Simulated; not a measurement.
# TePtSe: what a guessed cell relaxes into, part 2 of 3

The task: take a trial cell of TePtSe to zero force and stress.

DFT PBE, scalar-relativistic, plane waves, PAW. The steps go on from the part before.

## (4) Coarse relaxation

Input file input.yaml:

```yaml
crystal:
  lattice:
    - [4.17086505, 0.0, 0.0]
    - [-2.08543252, 3.61207509, 0.0]
    - [0.0, 0.0, 4.24599416]
  atoms:
    - { symbol: Te, position: [0.0, 0.0, 0.0] }
    - { symbol: Pt, position: [0.33333333, 0.66666667, 0.0] }
    - { symbol: Se, position: [0.66666667, 0.33333333, 0.5] }
basis:
  ecutwfc: 420
kpoints:
  mp_grid: { grid: [6, 6, 4] }
hamiltonian:
  xc: pbe
scf:
  occupations: { method: gaussian, width: 0.1 }
  lower_state_search: "off"
output:
  forces: true
  stress: true
  eigenvalues: true
relax:
  adjacent_minimum: "off"
  f_tol: 0.04
  max_steps: 70
  cell: { stress_tol: 0.4 }
```

The run is started by

```sh
dft run input.yaml --threads 1 --pin off --max-ram 2560MiB --backend cpu --events-out ev --progress --plain --runs-dir out
```

The log of the run:

```text
Warning: RAYON_NUM_THREADS=1 ignored (pool sized by the plan → 1); use --threads N
Engine: dft, x86_64-unknown-linux-gnu
Pseudopotentials: kind: paw
Pseudopotential: Te, paw, valence charge 16, recommended cutoff 420 eV (normal), Te.paw
Pseudopotential: Pt, paw, valence charge 18, recommended cutoff 420 eV (normal), Pt.paw
Pseudopotential: Se, paw, valence charge 16, recommended cutoff 420 eV (normal), Se.paw
Functional definition: PBE
  parameter kappa = 0.804
  parameter beta = 0.06672455060314922
  exchange = pbe_x(kappa = kappa, mu = beta*pi^2/3)
  correlation = pbe_c(beta = beta)
Crystal: 3 atoms, lattice volume = 63.968 Å³
Basis set: ecut = 420 eV, 1197 PW (Γ), exchange–correlation on 60×60×60 points (8 copies of the dense FFT grid, shifted against one another)
Bands: 30, of which v1, the nominal top of the filled ones, is band 25 counted from 1 (24 counted from 0)
Symmetry: 12 space group operations
Space group: P-6m2 (ITA 187), of the structure as read, at distance tolerance 4.0e-5 Å
k-points: 21 of 144 (time reversal used)
Non-local potential: Te, projectors of the file, l = 0: 2, l = 1: 2, l = 2: 2, l = 3: 2
Non-local potential: Pt, projectors of the file, l = 0: 3, l = 1: 2, l = 2: 2, l = 3: 1
Non-local potential: Se, projectors of the file, l = 0: 2, l = 1: 2, l = 2: 3, l = 3: 1
PAW form: soft (Blöchl's): semilocal exchange-correlation on the pseudo side does not see the compensation charge
PAW one-centre angular grid: Te, 590 points (default); XC on 64 Gauss nodes
PAW one-centre angular grid: Pt, 590 points (default); XC on 64 Gauss nodes
PAW one-centre angular grid: Se, 590 points (default); XC on 64 Gauss nodes
Initial density: superposition of atomic densities (neutral atoms: chi_scale 0, normalization atom), corrected by the library's trained network
Initial wavefunctions: pseudopotential atomic-orbital guess
Functional: x = pbe(κ = 0.804, μ = 0.2195149727645171), c = pbe(β = 0.06672455060314922)
SCF iter   1: F=—  HF=-24970.088748 eV  |F-HF|=—  |Δ(HF+E_count)|=         —  Δρ=6.94e-3  dr2=2.92e-2  ethr=1.77e-3  ⟨swp⟩=6.1  Hψ=2698  notcnv=0
preconditioner: auto → Kerker (q_TF=auto, 2.619 Å⁻¹)  [metal: Δε(μ)=0.030 eV  Ē_g=9.260 eV  σ=0.100 eV  W_gap=0.17  n_scr=20 (ndim 8)  ℏωp=21.8 eV  f_vac=0.000  D(μ)=3.23/eV (n_scr^D=28)]
SCF iter   2: F=—  HF=-24970.084585 eV  |F-HF|=—  |Δ(HF+E_count)|=   4.16e-3  Δρ=3.96e-3  dr2=1.01e-2  ethr=5.84e-5  ⟨swp⟩=1.9  Hψ=823  notcnv=0
SCF iter   3: F=—  HF=-24970.082279 eV  |F-HF|=—  |Δ(HF+E_count)|=   2.31e-3  Δρ=9.11e-4  dr2=1.35e-3  ethr=2.01e-5  ⟨swp⟩=2.2  Hψ=852  notcnv=0  defer=1
SCF iter   4: F=—  HF=-24970.082057 eV  |F-HF|=—  |Δ(HF+E_count)|=   2.22e-4  Δρ=5.26e-4  dr2=2.62e-4  ethr=2.70e-6  ⟨swp⟩=2.0  Hψ=1055  notcnv=0  defer=1
SCF iter   5: F=—  HF=-24970.082058 eV  |F-HF|=—  |Δ(HF+E_count)|=   9.98e-7  Δρ=1.68e-4  dr2=4.18e-5  ethr=5.23e-7  ⟨swp⟩=2.5  Hψ=984  notcnv=0  defer=1
SCF iter   6: F=—  HF=-24970.082031 eV  |F-HF|=—  |Δ(HF+E_count)|=   2.68e-5  Δρ=7.33e-5  dr2=4.92e-6  ethr=8.36e-8  ⟨swp⟩=2.0  Hψ=1055  notcnv=0  defer=1
SCF iter   7: F=—  HF=-24970.082032 eV  |F-HF|=—  |Δ(HF+E_count)|=   7.12e-7  Δρ=2.81e-5  dr2=4.80e-7  ethr=9.84e-9  ⟨swp⟩=2.0  Hψ=1060  notcnv=0  defer=1
SCF iter   8: F=-24970.082032 eV  HF=-24970.082032 eV  |F-HF|=1.31e-8  |Δ(HF+E_count)|=   2.42e-7  Δρ=7.46e-6  dr2=3.76e-8  ethr=2.00e-10  ⟨swp⟩=7.9  Hψ=2860  notcnv=0
SCF 1 converged in 8 iterations: F = -24970.082032 eV  dr2 = 3.76e-8
relax step   1: F+E_penalty+E_count = -24970.08203206 eV  Δ(F+E_penalty+E_count) = +0.000e0 eV  max|allowed force component| = 1.604e-16 eV/Å  Δτ_max = 0.0000 Å  P = +20.508 GPa  Ω = 63.968 Å³  (8 SCF iters, dr2 threshold 1.00e-7 eV, accepted)
Crystal: 3 atoms, lattice volume = 70.814 Å³
Basis set: ecut = 420 eV, 1377 PW (Γ), exchange–correlation on 60×60×60 points (8 copies of the dense FFT grid, shifted against one another)
Initial density: handed on by an earlier stage of this run
Initial wavefunctions: those handed on with the density
iter 1 solved again at ethr=4.34e-5 eV; its pass at ethr=3.10e-3 eV (dr2=2.17e-2 eV) is discarded
SCF iter   1: F=—  HF=-24970.751664 eV  |F-HF|=—  |Δ(HF+E_count)|=         —  Δρ=4.91e-3  dr2=2.18e-2  ethr=4.34e-5  ⟨swp⟩=1.4  Hψ=3734  notcnv=0
preconditioner: auto → Kerker (q_TF=auto, 2.575 Å⁻¹)  [metal: Δε(μ)=0.048 eV  Ē_g=8.529 eV  σ=0.100 eV  W_gap=0.27  n_scr=20 (ndim 8)  ℏωp=20.7 eV  f_vac=0.003  D(μ)=3.24/eV (n_scr^D=26)]
SCF iter   2: F=—  HF=-24970.749461 eV  |F-HF|=—  |Δ(HF+E_count)|=   2.20e-3  Δρ=3.12e-3  dr2=9.99e-3  ethr=4.34e-5  ⟨swp⟩=1.0  Hψ=630  notcnv=0
SCF iter   3: F=—  HF=-24970.747532 eV  |F-HF|=—  |Δ(HF+E_count)|=   1.93e-3  Δρ=4.91e-4  dr2=3.27e-4  ethr=2.00e-5  ⟨swp⟩=2.0  Hψ=822  notcnv=0
SCF iter   4: F=—  HF=-24970.747527 eV  |F-HF|=—  |Δ(HF+E_count)|=   5.47e-6  Δρ=2.41e-4  dr2=7.35e-5  ethr=6.54e-7  ⟨swp⟩=2.1  Hψ=1097  notcnv=0
SCF iter   5: F=—  HF=-24970.747515 eV  |F-HF|=—  |Δ(HF+E_count)|=   1.14e-5  Δρ=1.22e-4  dr2=1.60e-5  ethr=1.47e-7  ⟨swp⟩=2.0  Hψ=1069  notcnv=0
SCF iter   6: F=—  HF=-24970.747518 eV  |F-HF|=—  |Δ(HF+E_count)|=   3.02e-6  Δρ=4.33e-5  dr2=2.21e-6  ethr=3.21e-8  ⟨swp⟩=2.0  Hψ=901  notcnv=0
SCF iter   7: F=-24970.747519 eV  HF=-24970.747519 eV  |F-HF|=3.49e-8  |Δ(HF+E_count)|=   8.25e-7  Δρ=1.33e-5  dr2=2.36e-7  ethr=6.00e-10  ⟨swp⟩=3.5  Hψ=2790  notcnv=0
SCF 2 converged in 7 iterations: F = -24970.747519 eV  dr2 = 2.36e-7
relax step   2: F+E_penalty+E_count = -24970.74751923 eV  Δ(F+E_penalty+E_count) = -6.655e-1 eV  max|allowed force component| = 4.318e-17 eV/Å  Δτ_max = 0.0000 Å  P = +4.153 GPa  Ω = 70.814 Å³  energy of the carried Pulay correction = -1.754e-3 eV  (7 SCF iters, dr2 threshold 3.00e-7 eV, accepted)
Crystal: 3 atoms, lattice volume = 71.502 Å³
Basis set: ecut = 420 eV, 1387 PW (Γ), exchange–correlation on 60×60×60 points (8 copies of the dense FFT grid, shifted against one another)
iter 1 solved again at ethr=4.26e-6 eV; its pass at ethr=3.10e-3 eV (dr2=2.13e-3 eV) is discarded
SCF iter   1: F=—  HF=-24970.838093 eV  |F-HF|=—  |Δ(HF+E_count)|=         —  Δρ=2.15e-3  dr2=2.52e-3  ethr=4.26e-6  ⟨swp⟩=3.0  Hψ=4069  notcnv=0
preconditioner: auto → Kerker (q_TF=auto, 2.570 Å⁻¹)  [metal: Δε(μ)=0.010 eV  Ē_g=8.362 eV  σ=0.100 eV  W_gap=0.06  n_scr=20 (ndim 8)  ℏωp=20.6 eV  f_vac=0.000  D(μ)=2.75/eV (n_scr^D=20)]
SCF iter   2: F=—  HF=-24970.837707 eV  |F-HF|=—  |Δ(HF+E_count)|=   3.86e-4  Δρ=1.27e-3  dr2=9.64e-4  ethr=4.26e-6  ⟨swp⟩=1.0  Hψ=630  notcnv=0
SCF iter   3: F=—  HF=-24970.837483 eV  |F-HF|=—  |Δ(HF+E_count)|=   2.24e-4  Δρ=1.64e-4  dr2=2.09e-5  ethr=1.93e-6  ⟨swp⟩=2.2  Hψ=881  notcnv=0
SCF iter   4: F=—  HF=-24970.837497 eV  |F-HF|=—  |Δ(HF+E_count)|=   1.42e-5  Δρ=7.51e-5  dr2=6.85e-6  ethr=4.17e-8  ⟨swp⟩=2.1  Hψ=1114  notcnv=0
SCF iter   5: F=—  HF=-24970.837497 eV  |F-HF|=—  |Δ(HF+E_count)|=   3.16e-7  Δρ=3.79e-5  dr2=1.61e-6  ethr=1.37e-8  ⟨swp⟩=2.0  Hψ=1067  notcnv=0
SCF iter   6: F=-24970.837497 eV  HF=-24970.837497 eV  |F-HF|=1.73e-8  |Δ(HF+E_count)|=   3.69e-7  Δρ=1.16e-5  dr2=1.07e-7  ethr=6.00e-10  ⟨swp⟩=4.0  Hψ=2903  notcnv=0
SCF 3 converged in 6 iterations: F = -24970.837497 eV  dr2 = 1.07e-7
relax step   3: F+E_penalty+E_count = -24970.83749722 eV  Δ(F+E_penalty+E_count) = -8.998e-2 eV  max|allowed force component| = 6.399e-17 eV/Å  Δτ_max = 0.0000 Å  P = +0.984 GPa  Ω = 71.502 Å³  energy of the carried Pulay correction = -2.004e-3 eV  (6 SCF iters, dr2 threshold 3.00e-7 eV, accepted)
Crystal: 3 atoms, lattice volume = 70.768 Å³
Basis set: ecut = 420 eV, 1351 PW (Γ), exchange–correlation on 60×60×60 points (8 copies of the dense FFT grid, shifted against one another)
iter 1 solved again at ethr=1.18e-5 eV; its pass at ethr=3.10e-3 eV (dr2=5.91e-3 eV) is discarded
SCF iter   1: F=—  HF=-24970.867524 eV  |F-HF|=—  |Δ(HF+E_count)|=         —  Δρ=2.76e-3  dr2=6.36e-3  ethr=1.18e-5  ⟨swp⟩=3.3  Hψ=4104  notcnv=0
preconditioner: auto → Kerker (q_TF=auto, 2.575 Å⁻¹)  [metal: Δε(μ)=0.072 eV  Ē_g=8.294 eV  σ=0.100 eV  W_gap=0.39  n_scr=20 (ndim 8)  ℏωp=20.7 eV  f_vac=0.000  D(μ)=2.40/eV (n_scr^D=20)]
SCF iter   2: F=—  HF=-24970.866433 eV  |F-HF|=—  |Δ(HF+E_count)|=   1.09e-3  Δρ=1.60e-3  dr2=2.39e-3  ethr=1.18e-5  ⟨swp⟩=1.0  Hψ=630  notcnv=0
SCF iter   3: F=—  HF=-24970.865838 eV  |F-HF|=—  |Δ(HF+E_count)|=   5.95e-4  Δρ=2.33e-4  dr2=3.84e-5  ethr=4.78e-6  ⟨swp⟩=2.1  Hψ=855  notcnv=0
SCF iter   4: F=—  HF=-24970.865866 eV  |F-HF|=—  |Δ(HF+E_count)|=   2.88e-5  Δρ=1.03e-4  dr2=8.36e-6  ethr=7.69e-8  ⟨swp⟩=2.0  Hψ=1123  notcnv=0
SCF iter   5: F=—  HF=-24970.865865 eV  |F-HF|=—  |Δ(HF+E_count)|=   8.47e-7  Δρ=4.78e-5  dr2=2.88e-6  ethr=1.67e-8  ⟨swp⟩=2.0  Hψ=1100  notcnv=0
SCF iter   6: F=—  HF=-24970.865866 eV  |F-HF|=—  |Δ(HF+E_count)|=   4.54e-7  Δρ=1.83e-5  dr2=3.97e-7  ethr=5.76e-9  ⟨swp⟩=2.0  Hψ=852  notcnv=0
SCF iter   7: F=-24970.865866 eV  HF=-24970.865866 eV  |F-HF|=1.54e-8  |Δ(HF+E_count)|=   1.50e-8  Δρ=5.64e-6  dr2=4.56e-8  ethr=6.00e-10  ⟨swp⟩=6.5  Hψ=3084  notcnv=0
SCF 4 converged in 7 iterations: F = -24970.865866 eV  dr2 = 4.56e-8
relax step   4: F+E_penalty+E_count = -24970.86586591 eV  Δ(F+E_penalty+E_count) = -2.837e-2 eV  max|allowed force component| = 7.401e-17 eV/Å  Δτ_max = 0.0000 Å  P = -0.263 GPa  Ω = 70.768 Å³  energy of the carried Pulay correction = -1.925e-3 eV  (7 SCF iters, dr2 threshold 3.00e-7 eV, accepted)
Crystal: 3 atoms, lattice volume = 69.927 Å³
iter 1 solved again at ethr=4.96e-6 eV; its pass at ethr=3.10e-3 eV (dr2=2.48e-3 eV) is discarded
SCF iter   1: F=—  HF=-24970.870295 eV  |F-HF|=—  |Δ(HF+E_count)|=         —  Δρ=1.58e-3  dr2=2.49e-3  ethr=4.96e-6  ⟨swp⟩=2.2  Hψ=3879  notcnv=0
preconditioner: auto → Kerker (q_TF=auto, 2.580 Å⁻¹)  [metal: Δε(μ)=0.080 eV  Ē_g=8.314 eV  σ=0.100 eV  W_gap=0.42  n_scr=20 (ndim 8)  ℏωp=20.8 eV  f_vac=0.000  D(μ)=2.37/eV (n_scr^D=20)]
SCF iter   2: F=—  HF=-24970.869881 eV  |F-HF|=—  |Δ(HF+E_count)|=   4.14e-4  Δρ=8.97e-4  dr2=9.19e-4  ethr=4.96e-6  ⟨swp⟩=1.0  Hψ=630  notcnv=0
SCF iter   3: F=—  HF=-24970.869660 eV  |F-HF|=—  |Δ(HF+E_count)|=   2.20e-4  Δρ=1.64e-4  dr2=2.55e-5  ethr=1.84e-6  ⟨swp⟩=2.3  Hψ=1032  notcnv=0
SCF iter   4: F=—  HF=-24970.869672 eV  |F-HF|=—  |Δ(HF+E_count)|=   1.14e-5  Δρ=7.45e-5  dr2=5.07e-6  ethr=5.10e-8  ⟨swp⟩=2.0  Hψ=1090  notcnv=0
SCF iter   5: F=—  HF=-24970.869672 eV  |F-HF|=—  |Δ(HF+E_count)|=   1.97e-7  Δρ=3.32e-5  dr2=1.58e-6  ethr=1.01e-8  ⟨swp⟩=2.4  Hψ=1056  notcnv=0
SCF iter   6: F=-24970.869672 eV  HF=-24970.869672 eV  |F-HF|=4.95e-8  |Δ(HF+E_count)|=   1.10e-7  Δρ=1.17e-5  dr2=1.70e-7  ethr=6.00e-10  ⟨swp⟩=4.8  Hψ=3274  notcnv=0
SCF 5 converged in 6 iterations: F = -24970.869672 eV  dr2 = 1.70e-7
relax step   5: F+E_penalty+E_count = -24970.86967173 eV  Δ(F+E_penalty+E_count) = -3.806e-3 eV  max|allowed force component| = 3.238e-17 eV/Å  Δτ_max = 0.0000 Å  P = -0.211 GPa  Ω = 69.927 Å³  energy of the carried Pulay correction = -1.766e-3 eV  (6 SCF iters, dr2 threshold 3.00e-7 eV, accepted)
Basis set: ecut = 420 eV, 1387 PW (Γ), exchange–correlation on 64×64×54 points (8 copies of the dense FFT grid, shifted against one another)
Initial wavefunctions: pseudopotential atomic-orbital guess (no wavefunctions were taken with the density)
iter 1 solved again at ethr=2.06e-7 eV; its pass at ethr=3.10e-3 eV (dr2=1.03e-4 eV) is discarded
SCF iter   1: F=—  HF=-24970.867938 eV  |F-HF|=—  |Δ(HF+E_count)|=         —  Δρ=8.94e-4  dr2=1.47e-5  ethr=2.06e-7  ⟨swp⟩=3.6  Hψ=4205  notcnv=0
preconditioner: auto → Kerker (q_TF=auto, 2.580 Å⁻¹)  [metal: Δε(μ)=0.063 eV  Ē_g=8.318 eV  σ=0.100 eV  W_gap=0.33  n_scr=20 (ndim 8)  ℏωp=20.8 eV  f_vac=0.000  D(μ)=2.41/eV (n_scr^D=20)]
SCF iter   2: F=—  HF=-24970.870645 eV  |F-HF|=—  |Δ(HF+E_count)|=   2.71e-3  Δρ=4.55e-4  dr2=3.67e-6  ethr=2.93e-8  ⟨swp⟩=2.0  Hψ=816  notcnv=0
SCF iter   3: F=—  HF=-24970.871578 eV  |F-HF|=—  |Δ(HF+E_count)|=   9.33e-4  Δρ=2.29e-5  dr2=6.16e-8  ethr=7.33e-9  ⟨swp⟩=2.0  Hψ=817  notcnv=0
SCF iter   4: F=—  HF=-24970.871580 eV  |F-HF|=—  |Δ(HF+E_count)|=   2.03e-6  Δρ=4.08e-6  dr2=2.44e-8  ethr=1.23e-10  ⟨swp⟩=2.0  Hψ=1065  notcnv=0
SCF iter   5: F=—  HF=-24970.871580 eV  |F-HF|=—  |Δ(HF+E_count)|=   1.02e-9  Δρ=2.41e-6  dr2=1.03e-8  ethr=4.88e-11  ⟨swp⟩=2.0  Hψ=820  notcnv=0
SCF iter   6: F=-24970.871580 eV  HF=-24970.871580 eV  |F-HF|=2.40e-10  |Δ(HF+E_count)|=  8.77e-10  Δρ=7.91e-7  dr2=9.55e-10  ethr=3.84e-12  ⟨swp⟩=3.7  Hψ=2435  notcnv=0
SCF 6 converged in 6 iterations: F = -24970.871580 eV  dr2 = 9.55e-10
relax step   6: F+E_penalty+E_count = -24970.87157992 eV  Δ(F+E_penalty+E_count) = -1.908e-3 eV  max|allowed force component| = 3.084e-17 eV/Å  Δτ_max = 0.0000 Å  P = -0.180 GPa  Ω = 69.927 Å³  stress off target by 2.51e-1 GPa  SCF on the basis re-selected at this cell (its energy is not comparable with the rows above)  (6 SCF iters)
basis re-selected at this cell: Δ(F+E_penalty+E_count) = -1.908e-3 eV, ΔP = +0.031 GPa vs the last step (what re-selecting the basis moved, of the pressure what is left beyond the Pulay correction that the steps carried, after the strain that the cell walked since its last selection, with what the two solves' SCF thresholds leave and, on support functions, any second-order correction that the steps lacked; it is no measure of the basis error at this ecutwfc). The dense FFT grid was sized anew with the basis: this SCF ran on 32×32×27 points, the steps before it on 30×30×30, so part of this shift can come from that change (see relax.cell in the input reference). This SCF's stress stands 2.51e-1 GPa from its target on what of the cell is left free (relax.cell.stress_tol is 4.00e-1 GPa) and its largest allowed force component is 3.08e-17 eV/Å (relax.f_tol is 4.00e-2 eV/Å): within both
SCF converged after 6 iterations
Free energy (F): -24970.871580 eV
Harris-Foulkes:  -24970.871580 eV  (|F-HF|=2.40e-10)
Internal energy: -24970.859509 eV  (E = F + TS)
E sigma→0 (E₀):  -24970.865544 eV
Entropy (-TS):   -0.012071 eV (-4.024 meV/atom)
Fermi energy:    12.406182 eV
--- Per-component energies (eV) ---
  E_band       = -851.205083
  E_kinetic    = 935.663752
  E_local      = -5346.669623  (includes V_loc(G=0)·N_el)
  E_nonlocal   = -703.305152
  E_hartree    = 2609.216045
  E_xc         = -488.497766
  E_vxc        = -502.710708  (∫ρ·V_xc dr)
  E_paw        = -16029.387064  (= ΣΔE_a)
  E_vpaw       = -452.615974  (= ΣTr[D̂ρ^β])
  E_aug_tail   = -0.000610  (compensation charges beyond the density's cutoff)
  E_ewald      = -5947.879092
  E_smearing   = -0.012071  (= −TS)
  E_closure    = 0.000000  (closes the sum)
  Σ components = -24970.871580   (vs F -24970.871580, Δ=0.00e0)
--- Forces (eV/Å), atoms counted from 1 ---
  atom   1  Te    -0.00000000    -0.00000000     0.00000000
  atom   2  Pt    -0.00000000     0.00000000     0.00000000
  atom   3  Se    -0.00000000     0.00000000     0.00000000
  max |Σ_I F_I| component: 3.24e-17 eV/Å
--- Stress (GPa, compression-positive) ---
       -0.143959       0.000000       0.000000
        0.000000      -0.143959       0.000000
        0.000000       0.000000      -0.250828
  P = ⅓ Tr σ = -0.1796 GPa (-1.796 kbar)
--- Band table (eV; the first three rows and the last of 21) ---
  k-point 0: bands = ["-85.4725", "-39.9062", "-39.9062", "-39.4286", "-35.6480", "-35.6480", "-35.6095", "-35.6095", "-35.5975", "-25.4732", "-25.4529", "-25.4529", "-25.4508", "-25.4508", "-1.8924", "1.7069", "6.7881", "6.7881", "9.2832", "9.8703", "10.1227", "10.1227", "10.8847", "10.8847", "13.2066", "13.2066", "13.3230", "13.9196", "17.4683", "19.9278"]
  k-point 1: bands = ["-85.4725", "-39.9061", "-39.9061", "-39.4298", "-35.6480", "-35.6480", "-35.6095", "-35.6095", "-35.5973", "-25.4709", "-25.4534", "-25.4534", "-25.4507", "-25.4507", "-1.4456", "1.1280", "7.0011", "7.0011", "8.9116", "9.6254", "9.6254", "10.3707", "11.2012", "11.2012", "11.9551", "13.4457", "13.4457", "14.5027", "18.0218", "18.0218"]
  k-point 2: bands = ["-85.4725", "-39.9060", "-39.9060", "-39.4311", "-35.6480", "-35.6480", "-35.6096", "-35.6096", "-35.5971", "-25.4686", "-25.4539", "-25.4539", "-25.4507", "-25.4507", "-0.3824", "-0.0984", "7.2521", "7.2521", "9.3024", "9.3024", "9.5245", "9.9072", "10.9247", "11.2272", "11.2272", "13.7566", "13.7566", "15.7397", "17.3544", "17.3544"]
  k-point 20: bands = ["-85.4725", "-39.9064", "-39.9059", "-39.4311", "-35.6480", "-35.6480", "-35.6096", "-35.6096", "-35.5971", "-25.4663", "-25.4547", "-25.4542", "-25.4538", "-25.4538", "-0.1120", "0.6953", "6.6090", "6.7721", "6.9147", "8.7829", "9.2525", "10.0434", "10.0646", "11.2186", "11.3007", "13.4018", "14.3161", "17.3033", "17.4789", "19.6426"]
--- Relaxed structure (5 steps of the walk, 5 accepted, 1 SCFs on fresh bases) ---
  F+E_penalty+E_count = -24970.87157992 eV   max|allowed force component| = 3.084e-17 eV/Å   (the final SCF, on the basis selected at the relaxed cell)
  cell:  # Å, volume = 69.9266 Å³
    - [4.53369542185331, -3.1378744608964e-9, 5.021335025310736e-35]
    - [-2.2668477082091756, 3.9262954099151113, 3.2874707528139996e-35]
    - [5.111783515931309e-35, 6.815711354575078e-35, 3.9283215977366948]
  atoms:
    - { symbol: Te, position: [-7.654499094757406e-34, -3.193228312378718e-33, -4.118046071574423e-84] }
    - { symbol: Pt, position: [0.3333333333333333, 0.6666666666666665, -1.3363823550460978e-51] }
    - { symbol: Se, position: [0.6666666666666665, 0.3333333333333333, 0.49999999999999983] }
```

It took 22 s on 1 thread of Intel Xeon 6975P-C (Granite Rapids), shared host; peak memory 0.43 GiB.

Relaxation path:

| step | E - E(step 1) (eV/cell) | largest force component (eV/Å) | pressure (GPa) | volume (Å³) |
| --- | --- | --- | --- | --- |
| 1 | 0.0000 | 0.0000 | 20.51 | 63.97 |
| 2 | -0.6655 | 0.0000 | 4.15 | 70.81 |
| 3 | -0.7555 | 0.0000 | 0.98 | 71.50 |
| 4 | -0.7838 | 0.0000 | -0.26 | 70.77 |
| 5 | -0.7876 | 0.0000 | -0.21 | 69.93 |
| 6 | -0.7895 | 0.0000 | -0.18 | 69.93 |

Step 1 is the start. Step 6 repeats the geometry before it on a plane-wave basis chosen anew for that cell, so its energy need not be comparable with the rows above.

|  | before | after | change |
| --- | --- | --- | --- |
| a (Å) | 4.171 | 4.534 | +8.7 % |
| b (Å) | 4.171 | 4.534 | +8.7 % |
| c (Å) | 4.246 | 3.928 | -7.5 % |
| volume (Å³/atom) | 21.32 | 23.31 | +9.3 % |
| shortest distance (Å) | 2.408 | 2.618 | +8.7 % |
| space group (0.01 Å) | P-6m2 | P-6m2 | same |


Forces and stress were held to the start's 12 operations: a distortion of lower symmetry was not tested.

## (5) Spin check on a coarse mesh

Input file input.yaml:

```yaml
crystal:
  lattice:
    - [4.5336954219, 0.0, 0.0]
    - [-2.2668477109, 3.9262954083, 0.0]
    - [0.0, 0.0, 3.9283215977]
  atoms:
    - { symbol: Te, position: [0.0, 0.0, 0.0] }
    - { symbol: Pt, position: [0.3333333333, 0.6666666667, 0.0], spin: 1.0 }
    - { symbol: Se, position: [0.6666666667, 0.3333333333, 0.5] }
basis:
  ecutwfc: 420
kpoints:
  mp_grid: { grid: [6, 6, 4] }
hamiltonian:
  xc: pbe
scf:
  occupations: { method: gaussian, width: 0.1 }
  lower_state_search: "off"
output:
  forces: true
  stress: true
  eigenvalues: true
  populations: true
magnetization:
  spin_polarized: true
```

The run is started by

```sh
dft run input.yaml --threads 1 --pin off --max-ram 2560MiB --backend cpu --events-out ev --progress --plain --runs-dir out
```

The log of the run, shortened:

```text
[...]
SCF converged after 16 iterations
Magnetization: -0.0000 μB (25.0000 up, 25.0000 down)
Absolute magnetization: 0.0000 μB (∫|ρ↑−ρ↓|, with the PAW one-centre terms)
Spin contamination: 0.0000 ħ² per cell (⟨S²⟩ above its minimum at these occupations)
Per-site moments (μB) at R_I (Å): [(3.9201234636040105e-7, 1.0797312372944086), (3.754709716080928e-7, 1.0797312372944086), (-2.139179361022935e-6, 1.349914828950068)]
[...]
--- Stress (GPa, compression-positive) ---
       -0.143969       0.000000      -0.000000
       -0.000000      -0.143969       0.000000
       -0.000000       0.000000      -0.250817
  P = ⅓ Tr σ = -0.1796 GPa (-1.796 kbar)
--- Band table (eV; the first three rows and the last of 42) ---
[...]
--- Löwdin populations: 3 sites ---
  site symbol       q [e]    m [muB]
     0     Te     15.6037     0.0000
     1     Pt     17.8943     0.0000
     2     Se     16.2716    -0.0000
  spilling = 0.004607 (of n_electrons = 50.000000)
```

It took 8.2 s on 1 thread of Intel Xeon 6975P-C (Granite Rapids), shared host; peak memory 0.44 GiB.

Per atom:

```
atom  Löwdin electrons
 Te1             15.60
 Pt2             17.89
 Se3             16.27
```

The Löwdin counts miss 0.23 of the 50 electrons, which the atomic orbitals do not span, so they are no charges.

The same cell is solved with trial moments on Pt. The largest site moment that stays is 0.00 μB and the cell's total 0.00 μB. The workflow keeps spin only above 0.25 μB on a site, so the next run goes without spin.

[end of part 2 of 3]
